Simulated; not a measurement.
# BaTe: how the settings move a relaxation

Question: which choices in the input matter for BaTe?

Program: an electronic-structure code. Level of theory: reference: DFT, r2SCAN, PAW with the program's default frozen-core files, scalar-relativistic; relaxation of cell and atoms. These are calculated values, not measurements.

1 further run of the same task is left out (it didn't finish).

## (1) The system as given

The structure is cubic, space group Fm-3m (No. 225). The conventional cell has a = 6.820 Å, b = 6.820 Å, c = 6.820 Å, α = 90.00°, β = 90.00°, γ = 90.00°. Around Ba (site symmetry m-3m) lie 6 Te at 3.41 Å. Te (site symmetry m-3m) is surrounded by 6 Ba at 3.41 Å.

As a file:

```cif
data_structure
_symmetry_space_group_name_H-M 'P 1'
_symmetry_Int_Tables_number 1
_cell_length_a 4.8225
_cell_length_b 4.8225
_cell_length_c 4.8225
_cell_angle_alpha 60.000
_cell_angle_beta 60.000
_cell_angle_gamma 60.000
_cell_volume 79.30
loop_
_atom_site_label
_atom_site_type_symbol
_atom_site_fract_x
_atom_site_fract_y
_atom_site_fract_z
_atom_site_occupancy
Ba1 Ba 0.00000 0.00000 0.00000 1
Te1 Te 0.50000 0.50000 0.50000 1
```

## (2) The reference run

The input, input.yaml:

```yaml
crystal:
  lattice:
    - [0.0, 3.41, 3.41]
    - [3.41, 0.0, 3.41]
    - [3.41, 3.41, 0.0]
  atoms:
    - { symbol: Ba, position: [0.0, 0.0, 0.0] }
    - { symbol: Te, position: [0.5, 0.5, 0.5] }
kpoints:
  mp_grid: { grid: [10, 10, 10] }
scf:
  occupations: { method: fermi_dirac, width: 0.1 }
hamiltonian:
  xc: r2scan
  pseudopotentials: { kind: paw }
relax:
  f_tol: 0.002
  max_steps: 80
  cell: {}
output:
  forces: true
  stress: true
```

Run with:

```console
$ dft run input.yaml --threads 2 --pin off --max-ram 5120MiB --backend cpu --events-out ev --progress --plain --runs-dir out
```

From the output:

```text
[...]
Basis set: ecut = 500 eV, 1989 PW (Γ), exchange–correlation on 144×144×144 points (64 copies of the dense FFT grid, shifted against one another)
[...]
k-points: 47 of 1000
[...]
SCF iter   1: F=—  HF=-12963.373628 eV  |F-HF|=—  |Δ(HF+E_count)|=         —  Δρ=3.17e-3  dr2=1.19e-2  dr2_τ=3.26e-3  ethr=1.77e-3  ⟨swp⟩=8.3  Hψ=4994  notcnv=0
preconditioner: auto → none  [insulator: Δε(μ)=1.810 eV  Ē_g=12.018 eV  σ=0.100 eV  W_gap=1.00  n_scr=14 (ndim 8)  ℏωp=15.6 eV  f_vac=0.005  D(μ)=0.00/eV (n_scr^D=0)  ε∞_Penn≈2.7]
SCF iter   2: F=—  HF=-12963.423888 eV  |F-HF|=—  |Δ(HF+E_count)|=   5.03e-2  Δρ=1.30e-3  dr2=7.59e-4  dr2_τ=1.82e-4  ethr=4.59e-5  ⟨swp⟩=2.1  Hψ=1745  notcnv=0
[...]
relax step   1: F+E_penalty+E_count = -12963.42459880 eV  Δ(F+E_penalty+E_count) = +0.000e0 eV  max|allowed force component| = 1.900e-29 eV/Å  Δτ_max = 0.0000 Å  P = +4.046 GPa  Ω = 79.304 Å³  (6 SCF iters, dr2 threshold 1.00e-7 eV, accepted)
[...]
Basis set: ecut = 500 eV, 2277 PW (Γ), exchange–correlation on 144×144×144 points (64 copies of the dense FFT grid, shifted against one another)
[...]
relax step   2: F+E_penalty+E_count = -12963.52162216 eV  Δ(F+E_penalty+E_count) = -9.702e-2 eV  max|allowed force component| = 1.091e-29 eV/Å  Δτ_max = 0.0000 Å  P = -0.591 GPa  Ω = 89.864 Å³  energy of the carried Pulay correction = -4.712e-4 eV  (6 SCF iter
[...]
Basis set: ecut = 500 eV, 2229 PW (Γ), exchange–correlation on 144×144×144 points (64 copies of the dense FFT grid, shifted against one another)
[...]
relax step   3: F+E_penalty+E_count = -12963.52495569 eV  Δ(F+E_penalty+E_count) = -3.334e-3 eV  max|allowed force component| = 1.141e-29 eV/Å  Δτ_max = 0.0000 Å  P = -0.100 GPa  Ω = 88.365 Å³  energy of the carried Pulay correction = -4.079e-4 eV  (4 SCF iter
[...]
relax step   4: F+E_penalty+E_count = -12963.52505969 eV  Δ(F+E_penalty+E_count) = -1.040e-4 eV  max|allowed force component| = 9.483e-30 eV/Å  Δτ_max = 0.0000 Å  P = +0.003 GPa  Ω = 88.065 Å³  energy of the carried Pulay correction = -3.951e-4 eV  (4 SCF iter
Basis set: ecut = 500 eV, 2229 PW (Γ), exchange–correlation on 160×160×160 points (64 copies of the dense FFT grid, shifted against one another)
[...]
SCF iter   5: F=—  HF=-12963.525596 eV  |F-HF|=—  |Δ(HF+E_count)|=  2.86e-10  Δρ=3.82e-7  dr2=2.14e-11  dr2_τ=2.91e-11  ethr=1.00e-12  ⟨swp⟩=2.0  Hψ=988  notcnv=0
SCF iter   6: F=-12963.525596 eV  HF=-12963.525596 eV  |F-HF|=1.82e-12  |Δ(HF+E_count)|=  3.75e-10  Δρ=3.74e-8  dr2=5.51e-13  dr2_τ=1.29e-13  ethr=1.00e-12  ⟨swp⟩=6.0  Hψ=3774  notcnv=0
[...]
relax step   5: F+E_penalty+E_count = -12963.52559610 eV  Δ(F+E_penalty+E_count) = -5.364e-4 eV  max|allowed force component| = 9.992e-30 eV/Å  Δτ_max = 0.0000 Å  P = +0.008 GPa  Ω = 88.065 Å³  stress off target by 8.41e-3 GPa  SCF on the basis re-selected at 
[...]
SCF converged after 6 iterations
Free energy (F): -12963.525596 eV
[...]
E sigma→0 (E₀):  -12963.525594 eV
[...]
Fermi energy:    6.956699 eV
[...]
  P = ⅓ Tr σ = 0.0084 GPa (0.084 kbar)
--- Relaxed structure (4 steps of the walk, 4 accepted, 1 SCFs on fresh bases) ---
[...]
```

Wall time 15 s (2 threads of Intel Xeon Platinum 8488C (Sapphire Rapids), shared host); peak memory 0.77 GiB.

## (3) Changing settings: mp_grid.grid [6, 6, 6], occupations.method fixed, mixing.algorithm anderson, mixing.beta 0.9, mixing.ndim 4, f_tol 0.05, max_displacement 0.5

input.yaml: that of step 2 with these lines changed.

```diff
@@ -9,5 +9,6 @@
 kpoints:
-  mp_grid: { grid: [10, 10, 10] }
+  mp_grid: { grid: [6, 6, 6] }
 scf:
-  occupations: { method: fermi_dirac, width: 0.1 }
+  occupations: { method: fixed }
+  mixing: { algorithm: anderson, beta: 0.9, ndim: 4 }
 hamiltonian:
@@ -16,5 +17,6 @@
 relax:
-  f_tol: 0.002
+  f_tol: 0.05
   max_steps: 80
   cell: {}
+  max_displacement: 0.5
 output:
```

Run with:

```console
$ dft run input.yaml --threads 2 --pin off --max-ram 5120MiB --backend cpu --events-out ev --progress --plain --runs-dir out
```

Log:

```text
Engine: dft
Pseudopotentials: kind: paw
Pseudopotential: Ba, paw, valence charge 10, recommended cutoff 500 eV (meta_gga), Ba.paw
Pseudopotential: Te, paw, valence charge 16, recommended cutoff 500 eV (meta_gga), Te.paw
Functional definition: r2SCAN
  parameter k0 = 0.174
  parameter k1 = 0.065
  parameter a1 = 4.9479
  exchange = r2scan_x(k0 = k0, k1 = k1, a1 = a1)
  correlation = r2scan_c
Crystal: 2 atoms, lattice volume = 79.304 Å³
Basis set: ecut = 500 eV, 1989 PW (Γ), exchange–correlation on 144×144×144 points (64 copies of the dense FFT grid, shifted against one another)
Bands: 17, of which v1, the nominal top of the filled ones, is band 13 counted from 1 (12 counted from 0)
Symmetry: 48 space group operations
Space group: Fm-3m (ITA 225), of the structure as read, at distance tolerance 4.3e-5 Å
k-points: 16 of 216
Non-local potential: Ba, projectors of the file, l = 0: 3, l = 1: 2, l = 2: 2, l = 3: 2
Non-local potential: Te, projectors of the file, l = 0: 2, l = 1: 2, l = 2: 2, l = 3: 2
PAW form: soft (Blöchl's): semilocal exchange-correlation on the pseudo side does not see the compensation charge
PAW frozen core: Ba, regenerated for the run's functional (the file was generated under x = pbe(κ = 0.804, μ = 0.2195149727645171), c = pbe(β = 0.06672455060314922))
PAW frozen core: Te, regenerated for the run's functional (the file was generated under x = pbe(κ = 0.804, μ = 0.2195149727645171), c = pbe(β = 0.06672455060314922))
PAW one-centre angular grid: Ba, 302 points (default); XC on 160 Gauss nodes
PAW one-centre angular grid: Te, 590 points (default); XC on 160 Gauss nodes
Initial density: superposition of atomic densities (neutral atoms: chi_scale 0, normalization atom), corrected by the library's trained network
Initial wavefunctions: pseudopotential atomic-orbital guess
Functional: x = r2scan, c = r2scan; τ floored in thin density (d = 2e-4 eV/Å³)
SCF iter   1: F=—  HF=-12963.373184 eV  |F-HF|=—  |Δ(HF+E_count)|=         —  Δρ=3.17e-3  dr2=1.19e-2  dr2_τ=3.25e-3  ethr=1.77e-3  ⟨swp⟩=5.6  Hψ=1332  notcnv=0  defer=20
preconditioner: auto → Resta (q_TF=auto, 2.266 Å⁻¹)  ε∞=2.7  [insulator: Δε(μ)=1.810 eV  Ē_g=12.029 eV  n_scr=14 (ndim 4)  ℏωp=15.6 eV  f_vac=0.005  ε∞_Penn≈2.7]
SCF iter   2: F=—  HF=-12963.423787 eV  |F-HF|=—  |Δ(HF+E_count)|=   5.06e-2  Δρ=9.54e-4  dr2=4.51e-4  dr2_τ=2.00e-4  ethr=4.58e-5  ⟨swp⟩=3.1  Hψ=612  notcnv=0  defer=28  κ⁻¹=1.0e0(r=1)
SCF iter   3: F=—  HF=-12963.424124 eV  |F-HF|=—  |Δ(HF+E_count)|=   3.37e-4  Δρ=2.87e-4  dr2=5.23e-5  dr2_τ=2.37e-6  ethr=1.74e-6  ⟨swp⟩=2.8  Hψ=510  notcnv=0  defer=28  κ⁻¹=2.8e-2(r=2)
SCF iter   4: F=—  HF=-12963.424170 eV  |F-HF|=—  |Δ(HF+E_count)|=   4.63e-5  Δρ=6.37e-5  dr2=4.52e-6  dr2_τ=8.94e-8  ethr=2.01e-7  ⟨swp⟩=2.5  Hψ=452  notcnv=0  defer=21  κ⁻¹=1.4e-3(r=3)
SCF iter   5: F=—  HF=-12963.424170 eV  |F-HF|=—  |Δ(HF+E_count)|=   7.18e-7  Δρ=1.43e-5  dr2=1.86e-7  dr2_τ=4.13e-9  ethr=1.74e-8  ⟨swp⟩=2.0  Hψ=480  notcnv=0  defer=21  κ⁻¹=4.2e-3(r=3)
SCF iter   6: F=-12963.424170 eV  HF=-12963.424170 eV  |F-HF|=7.75e-10  |Δ(HF+E_count)|=   1.06e-7  Δρ=3.21e-6  dr2=9.71e-9  dr2_τ=1.12e-9  ethr=3.85e-10  ⟨swp⟩=5.0  Hψ=1009  notcnv=0
SCF 1 converged in 6 iterations: F = -12963.424170 eV  dr2 = 9.71e-9
relax step   1: F+E_penalty+E_count = -12963.42416978 eV  Δ(F+E_penalty+E_count) = +0.000e0 eV  max|allowed force component| = 2.084e-29 eV/Å  Δτ_max = 0.0000 Å  P = +4.051 GPa  Ω = 79.304 Å³  (6 SCF iters, dr2 threshold 1.00e-7 eV, accepted)
Crystal: 2 atoms, lattice volume = 89.877 Å³
Basis set: ecut = 500 eV, 2277 PW (Γ), exchange–correlation on 144×144×144 points (64 copies of the dense FFT grid, shifted against one another)
Initial density: handed on by an earlier stage of this run
Initial wavefunctions: those handed on with the density
iter 1 solved again at ethr=1.10e-4 eV; its pass at ethr=3.10e-3 eV (dr2=2.86e-2 eV) is discarded
SCF iter   1: F=—  HF=-12963.324695 eV  |F-HF|=—  |Δ(HF+E_count)|=         —  Δρ=3.65e-3  dr2=2.92e-2  dr2_τ=4.78e-2  ethr=1.10e-4  ⟨swp⟩=1.5  Hψ=1621  notcnv=0  defer=7
automatic band count: iteration 1 solves 16 bands in place of 17: the levels show a gap, and the empty bands left out lie too high to hold charge; the band table lists the bands solved (type scf.n_extra_bands for more)
preconditioner: auto → Resta (q_TF=auto, 2.219 Å⁻¹)  ε∞=2.6  [insulator: Δε(μ)=2.136 eV  Ē_g=11.521 eV  n_scr=14 (ndim 4)  ℏωp=14.7 eV  f_vac=0.045  ε∞_Penn≈2.6]
SCF iter   2: F=—  HF=-12963.521350 eV  |F-HF|=—  |Δ(HF+E_count)|=   1.97e-1  Δρ=1.01e-3  dr2=2.12e-3  dr2_τ=5.01e-5  ethr=1.10e-4  ⟨swp⟩=3.6  Hψ=537  notcnv=0  defer=14  κ⁻¹=1.0e0(r=1)
SCF iter   3: F=—  HF=-12963.521307 eV  |F-HF|=—  |Δ(HF+E_count)|=   4.29e-5  Δρ=4.28e-4  dr2=2.48e-4  dr2_τ=2.36e-6  ethr=8.15e-6  ⟨swp⟩=2.4  Hψ=506  notcnv=0  defer=14  κ⁻¹=2.1e-2(r=2)
SCF iter   4: F=—  HF=-12963.521368 eV  |F-HF|=—  |Δ(HF+E_count)|=   6.04e-5  Δρ=2.04e-4  dr2=7.04e-5  dr2_τ=9.36e-7  ethr=9.53e-7  ⟨swp⟩=2.0  Hψ=498  notcnv=0  defer=14  κ⁻¹=2.5e-3(r=3)
SCF iter   5: F=—  HF=-12963.521347 eV  |F-HF|=—  |Δ(HF+E_count)|=   2.08e-5  Δρ=2.53e-5  dr2=5.59e-7  dr2_τ=2.68e-8  ethr=2.71e-7  ⟨swp⟩=2.0  Hψ=465  notcnv=0  defer=11  κ⁻¹=2.3e-3(r=3)
SCF iter   6: F=-12963.521348 eV  HF=-12963.521348 eV  |F-HF|=9.24e-9  |Δ(HF+E_count)|=   4.73e-7  Δρ=5.93e-6  dr2=3.30e-8  dr2_τ=3.73e-10  ethr=7.69e-10  ⟨swp⟩=5.0  Hψ=1151  notcnv=0
SCF 2 converged in 6 iterations: F = -12963.521348 eV  dr2 = 3.30e-8
relax step   2: F+E_penalty+E_count = -12963.52134762 eV  Δ(F+E_penalty+E_count) = -9.718e-2 eV  max|allowed force component| = 8.967e-29 eV/Å  Δτ_max = 0.0000 Å  P = -0.593 GPa  Ω = 89.877 Å³  energy of the carried Pulay correction = -4.728e-4 eV  (6 SCF iters, dr2 threshold 2.00e-7 eV, accepted)
Crystal: 2 atoms, lattice volume = 88.373 Å³
Basis set: ecut = 500 eV, 2229 PW (Γ), exchange–correlation on 144×144×144 points (64 copies of the dense FFT grid, shifted against one another)
iter 1 solved again at ethr=1.85e-6 eV; its pass at ethr=3.10e-3 eV (dr2=4.82e-4 eV) is discarded
SCF iter   1: F=—  HF=-12963.521664 eV  |F-HF|=—  |Δ(HF+E_count)|=         —  Δρ=4.63e-4  dr2=5.01e-4  dr2_τ=8.01e-4  ethr=1.85e-6  ⟨swp⟩=2.1  Hψ=1613  notcnv=0  defer=12
automatic band count: iteration 1 solves 16 bands in place of 17: the levels show a gap, and the empty bands left out lie too high to hold charge; the band table lists the bands solved (type scf.n_extra_bands for more)
preconditioner: auto → Resta (q_TF=auto, 2.225 Å⁻¹)  ε∞=2.6  [insulator: Δε(μ)=1.991 eV  Ē_g=11.602 eV  n_scr=14 (ndim 4)  ℏωp=14.8 eV  f_vac=0.015  ε∞_Penn≈2.6]
SCF iter   2: F=—  HF=-12963.524703 eV  |F-HF|=—  |Δ(HF+E_count)|=   3.04e-3  Δρ=1.42e-4  dr2=3.33e-5  dr2_τ=1.66e-6  ethr=1.85e-6  ⟨swp⟩=3.5  Hψ=542  notcnv=0  defer=14  κ⁻¹=1.0e0(r=1)
SCF iter   3: F=—  HF=-12963.524705 eV  |F-HF|=—  |Δ(HF+E_count)|=   2.04e-6  Δρ=5.39e-5  dr2=3.91e-6  dr2_τ=3.92e-8  ethr=1.28e-7  ⟨swp⟩=2.0  Hψ=464  notcnv=0  defer=13  κ⁻¹=1.9e-2(r=2)
SCF iter   4: F=—  HF=-12963.524707 eV  |F-HF|=—  |Δ(HF+E_count)|=   1.35e-6  Δρ=2.37e-5  dr2=1.01e-6  dr2_τ=1.16e-8  ethr=1.50e-8  ⟨swp⟩=2.0  Hψ=464  notcnv=0  defer=13  κ⁻¹=2.1e-3(r=3)
SCF iter   5: F=-12963.524706 eV  HF=-12963.524706 eV  |F-HF|=9.67e-9  |Δ(HF+E_count)|=   2.63e-7  Δρ=3.25e-6  dr2=7.87e-9  dr2_τ=2.98e-10  ethr=7.69e-10  ⟨swp⟩=4.1  Hψ=1335  notcnv=0
SCF 3 converged in 5 iterations: F = -12963.524706 eV  dr2 = 7.87e-9
relax step   3: F+E_penalty+E_count = -12963.52470632 eV  Δ(F+E_penalty+E_count) = -3.359e-3 eV  max|allowed force component| = 6.101e-29 eV/Å  Δτ_max = 0.0000 Å  P = -0.101 GPa  Ω = 88.373 Å³  energy of the carried Pulay correction = -4.092e-4 eV  (5 SCF iters, dr2 threshold 2.00e-7 eV, accepted)
Crystal: 2 atoms, lattice volume = 88.093 Å³
iter 1 solved again at ethr=5.77e-8 eV; its pass at ethr=3.10e-3 eV (dr2=1.50e-5 eV) is discarded
SCF iter   1: F=—  HF=-12963.524700 eV  |F-HF|=—  |Δ(HF+E_count)|=         —  Δρ=8.91e-5  dr2=1.80e-5  dr2_τ=2.83e-5  ethr=5.77e-8  ⟨swp⟩=3.1  Hψ=1524  notcnv=0  defer=12
automatic band count: iteration 1 solves 16 bands in place of 17: the levels show a gap, and the empty bands left out lie too high to hold charge; the band table lists the bands solved (type scf.n_extra_bands for more)
preconditioner: auto → Resta (q_TF=auto, 2.226 Å⁻¹)  ε∞=2.6  [insulator: Δε(μ)=1.999 eV  Ē_g=11.601 eV  n_scr=14 (ndim 4)  ℏωp=14.8 eV  f_vac=0.015  ε∞_Penn≈2.6]
SCF iter   2: F=—  HF=-12963.524810 eV  |F-HF|=—  |Δ(HF+E_count)|=   1.10e-4  Δρ=2.66e-5  dr2=1.19e-6  dr2_τ=5.41e-8  ethr=5.77e-8  ⟨swp⟩=2.9  Hψ=545  notcnv=0  defer=13  κ⁻¹=1.0e0(r=1)
SCF iter   3: F=—  HF=-12963.524811 eV  |F-HF|=—  |Δ(HF+E_count)|=   9.51e-8  Δρ=1.07e-5  dr2=1.52e-7  dr2_τ=1.35e-9  ethr=4.58e-9  ⟨swp⟩=2.0  Hψ=464  notcnv=0  defer=13  κ⁻¹=1.9e-2(r=2)
SCF iter   4: F=—  HF=-12963.524811 eV  |F-HF|=—  |Δ(HF+E_count)|=   4.67e-8  Δρ=4.70e-6  dr2=4.03e-8  dr2_τ=4.31e-10  ethr=9.83e-11  ⟨swp⟩=5.1  Hψ=1133  notcnv=0  κ⁻¹=2.4e-3(r=3)
SCF iter   5: F=-12963.524811 eV  HF=-12963.524811 eV  |F-HF|=2.84e-10  |Δ(HF+E_count)|=   1.08e-8  Δρ=7.22e-7  dr2=3.16e-10  dr2_τ=1.43e-11  ethr=9.83e-11  ⟨swp⟩=5.0  Hψ=980  notcnv=0
SCF 4 converged in 5 iterations: F = -12963.524811 eV  dr2 = 3.16e-10
relax step   4: F+E_penalty+E_count = -12963.52481060 eV  Δ(F+E_penalty+E_count) = -1.043e-4 eV  max|allowed force component| = 3.234e-29 eV/Å  Δτ_max = 0.0000 Å  P = -0.005 GPa  Ω = 88.093 Å³  energy of the carried Pulay correction = -3.972e-4 eV  (5 SCF iters, dr2 threshold 2.55e-8 eV, accepted)
Basis set: ecut = 500 eV, 2229 PW (Γ), exchange–correlation on 160×160×160 points (64 copies of the dense FFT grid, shifted against one another)
Initial wavefunctions: pseudopotential atomic-orbital guess (no wavefunctions were taken with the density)
iter 1 solved again at ethr=3.01e-7 eV; its pass at ethr=3.10e-3 eV (dr2=7.83e-5 eV) is discarded
SCF iter   1: F=—  HF=-12963.525301 eV  |F-HF|=—  |Δ(HF+E_count)|=         —  Δρ=8.86e-5  dr2=3.22e-7  dr2_τ=1.73e-6  ethr=3.01e-7  ⟨swp⟩=3.1  Hψ=2109  notcnv=0  defer=29
preconditioner: auto → Resta (q_TF=auto, 2.226 Å⁻¹)  ε∞=2.6  [insulator: Δε(μ)=2.002 eV  Ē_g=11.869 eV  n_scr=14 (ndim 4)  ℏωp=14.8 eV  f_vac=0.016  ε∞_Penn≈2.6]
SCF iter   2: F=—  HF=-12963.525349 eV  |F-HF|=—  |Δ(HF+E_count)|=   4.84e-5  Δρ=1.15e-5  dr2=5.15e-8  dr2_τ=1.85e-8  ethr=1.24e-9  ⟨swp⟩=2.2  Hψ=516  notcnv=0  defer=24  κ⁻¹=1.0e0(r=1)
SCF iter   3: F=—  HF=-12963.525349 eV  |F-HF|=—  |Δ(HF+E_count)|=   4.60e-7  Δρ=2.45e-6  dr2=4.96e-9  dr2_τ=4.23e-10  ethr=1.98e-10  ⟨swp⟩=2.0  Hψ=480  notcnv=0  defer=24  κ⁻¹=4.3e-2(r=2)
SCF iter   4: F=—  HF=-12963.525349 eV  |F-HF|=—  |Δ(HF+E_count)|=   6.07e-9  Δρ=5.72e-7  dr2=3.25e-10  dr2_τ=1.24e-11  ethr=1.91e-11  ⟨swp⟩=2.0  Hψ=480  notcnv=0  defer=24  κ⁻¹=1.5e-3(r=3)
SCF iter   5: F=-12963.525349 eV  HF=-12963.525349 eV  |F-HF|=3.64e-12  |Δ(HF+E_count)|=  1.98e-10  Δρ=6.64e-8  dr2=6.17e-12  dr2_τ=1.94e-13  ethr=1.00e-12  ⟨swp⟩=5.0  Hψ=1512  notcnv=0
SCF 5 converged in 5 iterations: F = -12963.525349 eV  dr2 = 6.17e-12
relax step   5: F+E_penalty+E_count = -12963.52534946 eV  Δ(F+E_penalty+E_count) = -5.389e-4 eV  max|allowed force component| = 6.995e-29 eV/Å  Δτ_max = 0.0000 Å  P = +0.001 GPa  Ω = 88.093 Å³  stress off target by 6.14e-4 GPa  SCF on the basis re-selected at this cell (its energy is not comparable with the rows above)  (5 SCF iters)
basis re-selected at this cell: Δ(F+E_penalty+E_count) = -5.389e-4 eV, ΔP = +0.005 GPa vs the last step (what re-selecting the basis moved, of the pressure what is left beyond the Pulay correction that the steps carried, after the strain that the cell walked since its last selection, with what the two solves' SCF thresholds leave and, on support functions, any second-order correction that the steps lacked; it is no measure of the basis error at this ecutwfc). The dense FFT grid was sized anew with the basis: this SCF ran on 40×40×40 points, the steps before it on 36×36×36, so part of this shift can come from that change (see relax.cell in the input reference). This SCF's stress stands 6.14e-4 GPa from its target on what of the cell is left free (relax.cell.stress_tol is 5.00e-2 GPa) and its largest allowed force component is 6.99e-29 eV/Å (relax.f_tol is 5.00e-2 eV/Å): within both
SCF converged after 5 iterations
Stability not checked: this state was not tested for a lower state beside it, because the mixer in use, unlike msr1, does not test its closes by its own steps (another_mixer; see scf.mixing.algorithm and scf.lower_state_search)
Free energy (F): -12963.525349 eV
Harris-Foulkes:  -12963.525349 eV  (|F-HF|=3.64e-12)
Internal energy: -12963.525349 eV  (E = F + TS)
E sigma→0 (E₀):  -12963.525349 eV
Fermi energy:    5.898964 eV
--- Per-component energies (eV) ---
  E_band       = -357.866502
  E_kinetic    = 349.017063
  E_local      = -1876.651083  (includes V_loc(G=0)·N_el)
  E_nonlocal   = -254.314447
  E_hartree    = 1049.087309
  E_xc         = -273.089272
  E_vxc        = -259.985828  (∫ρ·V_xc dr)
  E_paw        = -9938.686223  (= ΣΔE_a)
  E_vpaw       = -428.038489  (= ΣTr[D̂ρ^β])
  E_aug_tail   = -0.000037  (compensation charges beyond the density's cutoff)
  E_vtau       = 13.931764  (kinetic-family band-sum trace: ∫τ·v_τ [+ j·A + Jᵃ·Aᵃ] dr)
  E_ewald      = -2019.243930
  E_core_change = 0.355271  (= ΣΔE_core)
  E_smearing   = -0.000000  (= −TS)
  E_closure    = 0.000000  (closes the sum)
  Σ components = -12963.525349   (vs F -12963.525349, Δ=0.00e0)
--- Forces (eV/Å), atoms counted from 1 ---
  atom   1  Ba    -0.00000000     0.00000000     0.00000000
  atom   2  Te     0.00000000    -0.00000000    -0.00000000
  max |Σ_I F_I| component: 1.29e-28 eV/Å
--- Stress (GPa, compression-positive) ---
        0.000614      -0.000000      -0.000000
       -0.000000       0.000614      -0.000000
       -0.000000      -0.000000       0.000614
  P = ⅓ Tr σ = 0.0006 GPa (0.006 kbar)
--- Relaxed structure (4 steps of the walk, 4 accepted, 1 SCFs on fresh bases) ---
  F+E_penalty+E_count = -12963.52534946 eV   max|allowed force component| = 6.995e-29 eV/Å   (the final SCF, on the basis selected at the relaxed cell)
  cell:  # Å, volume = 88.0934 Å³
    - [4.076297652860058e-34, 3.5315970699084565, 3.5315970699084565]
    - [3.5315970699084565, 1.9107644857922604e-34, 3.5315970699084565]
    - [3.5315970699084565, 3.5315970699084565, -5.987062138652318e-34]
  atoms:
    - { symbol: Ba, position: [2.353286833297457e-35, -3.529930249789863e-36, -2.23562249162943e-35] }
    - { symbol: Te, position: [0.49999999999999994, 0.49999999999999994, 0.49999999999999994] }
```

Run time: 7 s. Hardware: 2 threads of Intel Xeon Platinum 8488C (Sapphire Rapids), shared host; peak memory 0.69 GiB.

Changing the k-point mesh, smearing, mixing, convergence setting and walk settings leaves the energy as it was (+0.1 meV/atom).

(Part 1 of 2 ends here.)
